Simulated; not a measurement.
**Ti3C2: a trial structure relaxed**

Aim: relax Ti3C2 from this start, structure listed in a database for this formula (P6_3/mmc, No. 194), and see where it ends.

Method: DFT r2SCAN, scalar-relativistic, plane waves, PAW.

### Step 1. The system as given

It takes space group P6_3/mmc (No. 194, hexagonal). The conventional cell has a = 3.067 Å, b = 3.067 Å, c = 15.117 Å, α = 90.00°, β = 90.00°, γ = 120.00°. Around Ti (site symmetry 3m) lie 3 C at 2.06 Å. Around Ti (site symmetry -3m) lie 6 C at 2.20 Å. C (site symmetry 3m) has 6 Ti at 2.06 to 2.20 Å as nearest neighbours.

As a file:

```xyz
10
Lattice="3.0666 0.0000 0.0000 -1.5333 2.6558 0.0000 0.0000 0.0000 15.1172" Properties=species:S:1:pos:R:3 pbc="T T T"
Ti    0.0000    1.7705   12.7570
Ti    1.5333    0.8853    5.1985
Ti    1.5333    0.8853    2.3601
Ti    0.0000    1.7705    9.9187
Ti    0.0000    0.0000    0.0000
Ti    0.0000    0.0000    7.5586
C     1.5333    0.8853   13.8186
C     0.0000    1.7705    6.2601
C     1.5333    0.8853    8.8571
C     0.0000    1.7705    1.2985
```

### Step 2. Quick check of gap, pressure and forces

Input file input.yaml:

```yaml
crystal:
  lattice:
    - [3.0666049652, 0.0, 0.0]
    - [-1.5333024826, 2.6557578032, 0.0]
    - [0.0, 0.0, 15.11715007]
  atoms:
    - { symbol: Ti, position: [0.33333333, 0.66666667, 0.84387771] }
    - { symbol: Ti, position: [0.66666667, 0.33333333, 0.34387771] }
    - { symbol: Ti, position: [0.66666667, 0.33333333, 0.15612229] }
    - { symbol: Ti, position: [0.33333333, 0.66666667, 0.65612229] }
    - { symbol: Ti, position: [0.0, 0.0, 0.0] }
    - { symbol: Ti, position: [0.0, 0.0, 0.5] }
    - { symbol: C, position: [0.66666667, 0.33333333, 0.91410376] }
    - { symbol: C, position: [0.33333333, 0.66666667, 0.41410376] }
    - { symbol: C, position: [0.66666667, 0.33333333, 0.58589624] }
    - { symbol: C, position: [0.33333333, 0.66666667, 0.08589624] }
basis:
  ecutwfc: 500
kpoints:
  mp_grid: { grid: [6, 6, 2] }
hamiltonian:
  xc: r2scan
scf:
  occupations: { method: gaussian, width: 0.1 }
  lower_state_search: "off"
output:
  forces: true
  stress: true
  eigenvalues: true
```

Started as:

```sh
> dft run input.yaml --threads 1 --pin off --max-ram 2560MiB --backend cpu --events-out ev --progress --plain --runs-dir out
```

Output, shortened:

```text
[...]
SCF converged after 8 iterations
Free energy (F): -16041.125212 eV
[...]
E sigma→0 (E₀):  -16041.118987 eV
Entropy (-TS):   -0.012451 eV (-1.245 meV/atom)
Fermi energy:    13.588789 eV
[...]
--- Forces (eV/Å), atoms counted from 1 ---
  atom   1  Ti    -0.00000000     0.00000000     0.23086739
  atom   2  Ti    -0.00000000    -0.00000000     0.23086739
  atom   3  Ti    -0.00000000    -0.00000000    -0.23086739
  atom   4  Ti    -0.00000000     0.00000000    -0.23086739
  atom   5  Ti    -0.00000000    -0.00000000     0.00000000
  atom   6  Ti    -0.00000000     0.00000000     0.00000000
  atom   7  C      0.00000000    -0.00000000    -0.08673656
  atom   8  C      0.00000000     0.00000000    -0.08673656
[...]
--- Stress (GPa, compression-positive) ---
       -0.709251       0.000000      -0.000000
        0.000000      -0.709251       0.000000
       -0.000000       0.000000      -0.645668
  P = ⅓ Tr σ = -0.6881 GPa (-6.881 kbar)
--- Band table (eV; the first three rows and the last of 14) ---
[...]
```

Wall time 6.8 s (1 thread of Intel Xeon 6975P-C (Granite Rapids), shared host); peak memory 0.76 GiB.

The probe gives pressure -0.7 GPa, largest force 0.23 eV/Å, gap on this mesh none (metal). By this gap the next run takes a mesh of 12×12×4.

(Continued in part 2 of 2.)
